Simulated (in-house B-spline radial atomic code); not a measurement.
**Au⁴⁺: highest level by several methods**

Aim: see how far minus the highest orbital energy of Au⁴⁺ stands from its tabulated ionisation energy, method by method.

Method: scalar-relativistic (X2C), several functionals, spin-polarised; spherical all-electron atom at the radial basis limit. Code: in-house B-spline radial atomic code version 1.

## Step 1: Starting point

| Property | Result |
| --- | --- |
| element | gold (Z = 79) |
| charge | +4 |
| electrons | 75 |
| configuration | [Xe] 4f14 5d7 |
| nucleus | Fermi, rms radius 5.437 fm |

The outer shells:

[Xe] 4f14 5d7
```
[Xe] core
4f [↑↓][↑↓][↑↓][↑↓][↑↓][↑↓][↑↓]
5d [↑↓][↑↓][↑ ][↑ ][↑ ]
```

Where spins are not typed, each open shell is filled with up spins first.

## Step 2: PBE, a GGA

The run's settings:

```ini
Z = 79
electrons = 75.0
configuration = [Xe] 4f14 5d7
hamiltonian = x2c
method = pbe,pbe
spin_polarised = True
nucleus = fermi
rms_radius = 5.4371
mass_number = 197
atomic_mass = 196.966570103
speed_of_light = 137.035999084
```

The program writes no log. Results of the run, from its result record (rounded, main fields):

```text
{
  "status": "converged",
  "scf [iteration, energy, orbital gradient]": [
    [1, -19007.941975, 0.683],
    [2, -19010.1325809, 0.165],
    [3, -19010.6955318, 0.0388],
    [4, -19010.736268, 0.0119],
    [5, -19010.7391304, 0.00605],
    [6, -19010.7398823, 0.00194],
    [7, -19010.7399806, 0.000747],
    [8, -19010.7399878, 3.47e-05],
    [9, -19010.7399878, 1.01e-06],
    [10, -19010.7399878, 3.72e-08]
  ],
  "energy [hartree]": {"total": -19010.7399878, "kinetic": 21851.0423912, "nuclear": -47765.8569727, "coulomb": 7272.20197692, "xc": -368.127383212},
  "orbitals [hartree, bohr; first row names the columns]": [
    ["name", "occ", "eps", "<r>", "<r^2>", "<1/r>", "r_max"],
    ["1s up", 1.0, -2959.0943, 0.016024, 0.00036259, 106.4, 0.0094309],
    ["1s down", 1.0, -2959.0945, 0.016024, 0.00036259, 106.4, 0.0094309],
    ["2s up", 1.0, -523.63319, 0.070273, 0.0059107, 24.994, 0.059997],
    ["2s down", 1.0, -523.62344, 0.070273, 0.0059106, 24.994, 0.059997],
    ["2p up", 3.0, -455.02444, 0.063607, 0.0049636, 20.301, 0.049148],
    ["2p down", 3.0, -455.01658, 0.063606, 0.0049636, 20.302, 0.049147],
    ["3s up", 1.0, -125.10261, 0.18331, 0.038576, 8.9662, 0.16982],
    ["3s down", 1.0, -125.09903, 0.18331, 0.038575, 8.9662, 0.16983],
    ["3p up", 3.0, -105.0836, 0.18424, 0.039476, 7.7288, 0.16867],
    ["3p down", 3.0, -105.07958, 0.18424, 0.039474, 7.7288, 0.16867],
    ["3d up", 5.0, -82.755538, 0.16764, 0.032914, 7.1541, 0.13753],
    ["3d down", 5.0, -82.748512, 0.16764, 0.032914, 7.154, 0.13754],
    ["4s up", 1.0, -28.675181, 0.40707, 0.18723, 3.7368, 0.38329],
    ["4s down", 1.0, -28.665973, 0.4071, 0.18725, 3.7363, 0.38332],
    ["4p up", 3.0, -22.068222, 0.43254, 0.21286, 3.2628, 0.40238],
    ["4p down", 3.0, -22.059651, 0.43254, 0.21284, 3.2625, 0.40242],
    ["4d up", 5.0, -13.888736, 0.45857, 0.24314, 2.8922, 0.41078],
    ["4d down", 5.0, -13.8788, 0.45844, 0.24294, 2.8925, 0.41084],
    ["5s up", 1.0, -5.9083703, 0.92396, 0.95658, 1.4992, 0.84922],
    ["5s down", 1.0, -5.8440186, 0.92048, 0.94963, 1.5072, 0.84674],
    ["5p up", 3.0, -4.1309824, 1.0542, 1.252, 1.263, 0.9491],
    ["5p down", 3.0, -4.0522405, 1.0505, 1.2442, 1.2698, 0.94545],
    ["4f up", 7.0, -4.9234017, 0.49868, 0.30132, 2.4617, 0.3757],
    ["4f down", 7.0, -4.9091606, 0.49735, 0.29928, 2.4654, 0.37567],
    ["5d up", 5.0, -2.0568419, 1.3807, 2.1846, 0.93825, 1.1716],
    ["5d down", 2.0, -1.968814, 1.3877, 2.2141, 0.93653, 1.1676]
  ],
  "sum_r [bohr^k]": {"-1": 628.0648, "1": 36.50698, "2": 33.71726},
  "radius_at_0.001 [bohr]": 3.108,
  "radius_enclosing [bohr]": {"0.5": 0.3531, "0.9": 1.126, "0.99": 2.047},
  "slater [hartree]": {
    "F0(5p up,5p up)": 0.85283,
    "F2(5p up,5p up)": 0.461,
    "F0(5p up,5p down)": 0.85434,
    "F2(5p up,5p down)": 0.46151,
    "F0(5p up,5d up)": 0.73078,
    "F2(5p up,5d up)": 0.36943,
    "G1(5p up,5d up)": 0.44736,
    "G3(5p up,5d up)": 0.27877,
    "F0(5p up,5d down)": 0.72896,
    "F2(5p up,5d down)": 0.36761,
    "F0(5p down,5p down)": 0.85587,
    "F2(5p down,5p down)": 0.46204,
    "F0(5p down,5d up)": 0.73161,
    "F2(5p down,5d up)": 0.369,
    "F0(5p down,5d down)": 0.72979,
    "F2(5p down,5d down)": 0.36719,
    "G1(5p down,5d down)": 0.44421,
    "G3(5p down,5d down)": 0.27644,
    "F0(5d up,5d up)": 0.65311,
    "F2(5d up,5d up)": 0.345,
    "F4(5d up,5d up)": 0.23094,
    "F0(5d up,5d down)": 0.6516,
    "F2(5d up,5d down)": 0.3434,
    "F4(5d up,5d down)": 0.22963,
    "F0(5d down,5d down)": 0.6501,
    "F2(5d down,5d down)": 0.34183,
    "F4(5d down,5d down)": 0.22834
  }
}
```

It took 0.19 s on 1 thread, shared host.

radius_at_0.001 is where the density falls to 0.001 electrons per bohr³.

Radial density 4πr²n(r) and radial functions P(r) = rR(r):

| r (bohr) | 4πr²n | 5p down | 5d down |
| --- | --- | --- | --- |
| 0.00167 | 31.68 | 0.0074 | 0.0000 |
| 0.00255 | 50.24 | 0.0141 | 0.0001 |
| 0.00387 | 73.99 | 0.0264 | 0.0004 |
| 0.00589 | 98.64 | 0.0494 | 0.0011 |
| 0.00897 | 113.3 | 0.0897 | 0.0033 |
| 0.0136 | 108.5 | 0.1532 | 0.0094 |
| 0.0208 | 96.32 | 0.2384 | 0.0263 |
| 0.0316 | 113.7 | 0.3048 | 0.0664 |
| 0.0480 | 147.1 | 0.2584 | 0.1466 |
| 0.0731 | 126.8 | -0.0061 | 0.2614 |
| 0.111 | 121.9 | -0.3649 | 0.3159 |
| 0.169 | 128.4 | -0.3084 | 0.1246 |
| 0.257 | 75.14 | 0.3553 | -0.3027 |
| 0.392 | 88.86 | 0.5496 | -0.4400 |
| 0.596 | 43.14 | -0.4113 | 0.1183 |
| 0.906 | 21.58 | -1.1465 | 0.8138 |
| 1.38 | 10.34 | -0.7683 | 0.8994 |
| 2.10 | 1.868 | -0.1986 | 0.4825 |
| 3.19 | 0.09570 | -0.0167 | 0.1208 |
| 4.86 | 0.0005247 | -0.0003 | 0.0095 |

On the record's full grid the radial density has clear maxima near r = 0.0090, 0.048, 0.14, 0.39 bohr.

## Step 3: exchange-only LDA

Changes to the settings of step 2:

```diff
@@ -4,3 +4,3 @@
 hamiltonian = x2c
-method = pbe,pbe
+method = lda,
 spin_polarised = True
```

Main fields:

```text
{
  "status": "converged",
  "iterations": 9,
  "energy [hartree]": {"total": -18990.9632876, "kinetic": 21825.9153024, "nuclear": -47737.0139255, "coulomb": 7268.28466839, "xc": -348.149332907},
  "orbitals [hartree, bohr; first row names the columns]": [
    ["name", "occ", "eps", "<r>"],
    ["1s up", 1.0, -2956.2274, 0.016038],
    ["1s down", 1.0, -2956.2273, 0.016038],
    ["2s up", 1.0, -523.1125, 0.070324],
    ["2s down", 1.0, -523.10305, 0.070324],
    ["2p up", 3.0, -454.81976, 0.063624],
    ["2p down", 3.0, -454.81184, 0.063624],
    ["3s up", 1.0, -124.90671, 0.18349],
    ["3s down", 1.0, -124.90191, 0.18349],
    ["3p up", 3.0, -104.97762, 0.18435],
    ["3p down", 3.0, -104.97255, 0.18435],
    ["3d up", 5.0, -82.682392, 0.16769],
    ["3d down", 5.0, -82.675119, 0.16769],
    ["4s up", 1.0, -28.549348, 0.40742],
    ["4s down", 1.0, -28.539338, 0.40742],
    ["4p up", 3.0, -21.969337, 0.43292],
    ["4p down", 3.0, -21.959166, 0.43287],
    ["4d up", 5.0, -13.813745, 0.45896],
    ["4d down", 5.0, -13.801562, 0.45874],
    ["5s up", 1.0, -5.8567882, 0.92327],
    ["5s down", 1.0, -5.7872509, 0.91995],
    ["5p up", 3.0, -4.0775225, 1.0545],
    ["5p down", 3.0, -3.9944205, 1.0506],
    ["4f up", 7.0, -4.8679968, 0.49903],
    ["4f down", 7.0, -4.8508316, 0.49755],
    ["5d up", 5.0, -2.008898, 1.3888],
    ["5d down", 2.0, -1.9148915, 1.393]
  ],
  "sum_r [bohr^k]": {"-1": 627.6395, "1": 36.57, "2": 33.91412}
}
```

It took 0.16 s on 1 thread, shared host.

## Step 4: Hartree-Fock

Changes to the settings of step 3:

```diff
@@ -4,3 +4,3 @@
 hamiltonian = x2c
-method = lda,
+method = hf
 spin_polarised = True
```

Main fields:

```text
{
  "status": "converged",
  "iterations": 11,
  "energy [hartree]": {"total": -19005.2067374, "kinetic": 21842.9114991, "nuclear": -47760.9983842, "coulomb": 7275.16425909, "exact_exchange": -362.284111417},
  "orbitals [hartree, bohr; first row names the columns]": [
    ["name", "occ", "eps", "<r>"],
    ["1s up", 1.0, -2984.7119, 0.016019],
    ["1s down", 1.0, -2984.7129, 0.016018],
    ["2s up", 1.0, -533.76692, 0.070216],
    ["2s down", 1.0, -533.7478, 0.070215],
    ["2p up", 3.0, -463.58775, 0.063625],
    ["2p down", 3.0, -463.56767, 0.063623],
    ["3s up", 1.0, -129.99702, 0.18293],
    ["3s down", 1.0, -129.99159, 0.18292],
    ["3p up", 3.0, -109.21454, 0.18401],
    ["3p down", 3.0, -109.20783, 0.18399],
    ["3d up", 5.0, -86.001345, 0.16769],
    ["3d down", 5.0, -85.983837, 0.16771],
    ["4s up", 1.0, -31.106475, 0.40695],
    ["4s down", 1.0, -31.083296, 0.40703],
    ["4p up", 3.0, -24.144919, 0.43165],
    ["4p down", 3.0, -24.120965, 0.43173],
    ["4d up", 5.0, -15.433635, 0.45744],
    ["4d down", 5.0, -15.39683, 0.45786],
    ["5s up", 1.0, -6.6930243, 0.93857],
    ["5s down", 1.0, -6.5132785, 0.93044],
    ["5p up", 3.0, -4.7483638, 1.0626],
    ["5p down", 3.0, -4.4925273, 1.0548],
    ["4f up", 7.0, -5.7665454, 0.49602],
    ["4f down", 7.0, -5.7431067, 0.4934],
    ["5d up", 5.0, -2.3382878, 1.3689],
    ["5d down", 2.0, -2.2057389, 1.3869]
  ],
  "sum_r [bohr^k]": {"-1": 627.9695, "1": 36.44713, "2": 33.52732}
}
```

Run time: 0.38 s. Hardware: 1 thread, shared host.

## Step 5: AM05, a GGA

Changes to the settings of step 4:

```diff
@@ -4,3 +4,3 @@
 hamiltonian = x2c
-method = hf
+method = am05
 spin_polarised = True
```

Main fields:

```text
{
  "status": "converged",
  "iterations": 10,
  "energy [hartree]": {"total": -18999.731465, "kinetic": 21830.8965686, "nuclear": -47745.0771706, "coulomb": 7271.46097561, "xc": -357.01183861},
  "orbitals [hartree, bohr; first row names the columns]": [
    ["name", "occ", "eps", "<r>"],
    ["1s up", 1.0, -2956.5285, 0.016036],
    ["1s down", 1.0, -2956.5285, 0.016036],
    ["2s up", 1.0, -523.248, 0.070316],
    ["2s down", 1.0, -523.23849, 0.070316],
    ["2p up", 3.0, -454.87154, 0.063626],
    ["2p down", 3.0, -454.86365, 0.063626],
    ["3s up", 1.0, -124.99687, 0.18346],
    ["3s down", 1.0, -124.99218, 0.18346],
    ["3p up", 3.0, -105.04495, 0.18434],
    ["3p down", 3.0, -105.03995, 0.18434],
    ["3d up", 5.0, -82.752758, 0.16768],
    ["3d down", 5.0, -82.745393, 0.16768],
    ["4s up", 1.0, -28.625827, 0.40734],
    ["4s down", 1.0, -28.616541, 0.40735],
    ["4p up", 3.0, -22.038826, 0.43283],
    ["4p down", 3.0, -22.029702, 0.4328],
    ["4d up", 5.0, -13.880183, 0.4588],
    ["4d down", 5.0, -13.869386, 0.45863],
    ["5s up", 1.0, -5.910257, 0.9233],
    ["5s down", 1.0, -5.8486498, 0.92027],
    ["5p up", 3.0, -4.1307688, 1.0537],
    ["5p down", 3.0, -4.0567475, 1.0502],
    ["4f up", 7.0, -4.9300081, 0.49867],
    ["4f down", 7.0, -4.9148468, 0.49739],
    ["5d up", 5.0, -2.0562932, 1.3796],
    ["5d down", 2.0, -1.9725578, 1.3847]
  ],
  "sum_r [bohr^k]": {"-1": 627.755, "1": 36.49808, "2": 33.67389}
}
```

Wall time 0.17 s (1 thread, shared host).

## Step 6: SCAN, a meta-GGA

Changes to the settings of step 5:

```diff
@@ -4,3 +4,3 @@
 hamiltonian = x2c
-method = am05
+method = scan,scan
 spin_polarised = True
```

Main fields:

```text
{
  "status": "converged",
  "iterations": 9,
  "energy [hartree]": {"total": -19011.5960885, "kinetic": 21849.7982942, "nuclear": -47765.8985428, "coulomb": 7273.56045421, "xc": -369.05629407},
  "orbitals [hartree, bohr; first row names the columns]": [
    ["name", "occ", "eps", "<r>"],
    ["1s up", 1.0, -2962.512, 0.016026],
    ["1s down", 1.0, -2962.5119, 0.016026],
    ["2s up", 1.0, -525.22297, 0.070242],
    ["2s down", 1.0, -525.21547, 0.070242],
    ["2p up", 3.0, -456.23329, 0.063606],
    ["2p down", 3.0, -456.22597, 0.063606],
    ["3s up", 1.0, -125.94099, 0.18312],
    ["3s down", 1.0, -125.93809, 0.18312],
    ["3p up", 3.0, -105.70012, 0.18417],
    ["3p down", 3.0, -105.69636, 0.18416],
    ["3d up", 5.0, -83.105924, 0.16775],
    ["3d down", 5.0, -83.098755, 0.16775],
    ["4s up", 1.0, -29.093035, 0.40686],
    ["4s down", 1.0, -29.079568, 0.4069],
    ["4p up", 3.0, -22.383469, 0.43218],
    ["4p down", 3.0, -22.371133, 0.43217],
    ["4d up", 5.0, -14.055954, 0.45851],
    ["4d down", 5.0, -14.041997, 0.45833],
    ["5s up", 1.0, -6.0075452, 0.92747],
    ["5s down", 1.0, -5.9069797, 0.92149],
    ["5p up", 3.0, -4.2073836, 1.0555],
    ["5p down", 3.0, -4.0909525, 1.0505],
    ["4f up", 7.0, -4.9618582, 0.49877],
    ["4f down", 7.0, -4.9440255, 0.49729],
    ["5d up", 5.0, -2.0747746, 1.3731],
    ["5d down", 2.0, -1.9627495, 1.384]
  ],
  "sum_r [bohr^k]": {"-1": 628.0507, "1": 36.46677, "2": 33.57594}
}
```

Wall time 0.36 s (1 thread, shared host).

Meta-GGA runs start from a PBE run whose iterations are not counted.

## Step 7: Results

| method | rung | total energy (hartree) | −ε highest (eV) | −ε less tabulated (eV) |
| --- | --- | --- | --- | --- |
| exchange-only LDA | LDA | -18990.9633 | 52.107 (5d down) | -7.893 |
| PBE | GGA | -19010.7400 | 53.574 (5d down) | -6.426 |
| AM05 | GGA | -18999.7315 | 53.676 (5d down) | -6.324 |
| SCAN | meta-GGA | -19011.5961 | 53.409 (5d down) | -6.591 |
| Hartree-Fock | Hartree-Fock | -19005.2067 | 60.021 (5d down) | +0.021 |

What this shows: The tabulated ionisation energy is 60 ± 1.9 eV (tabulated theoretical; NIST Atomic Spectra Database). Hartree-Fock comes nearest (+0.021 eV) and exchange-only LDA is farthest (-7.893 eV, 13 %). Mean absolute error by rung: LDA 7.89 eV, GGA 6.37 eV, meta-GGA 6.59 eV, Hartree-Fock 0.02 eV. Relativistic terms that these runs lack can be as large as the gaps between close methods, so the nearest may be so by luck. PBE is off by -6.426 eV. Spin-orbit coupling is left out. Open shells are averaged (over orientations, and over spins where the run is restricted), while tables refer to the lowest levels. The semilocal levels all lie too high, since self-interaction spoils the long-range potential; for them −ε is no ionisation energy.

Members of this set that are not shown: 1 did not converge; 4 used exact exchange with fractional occupations of an open shell, which is unsound here.

What each method cost (CPU seconds, one thread, shared host; runs marked * also made radial tables):

| method | CPU time | miss (eV) |
| --- | --- | --- |
| exchange-only LDA* | 0.16 s | -7.893 |
| AM05 | 0.17 s | -6.324 |
| PBE* | 0.19 s | -6.426 |
| SCAN | 0.36 s | -6.591 |
| Hartree-Fock | 0.38 s | +0.021 |
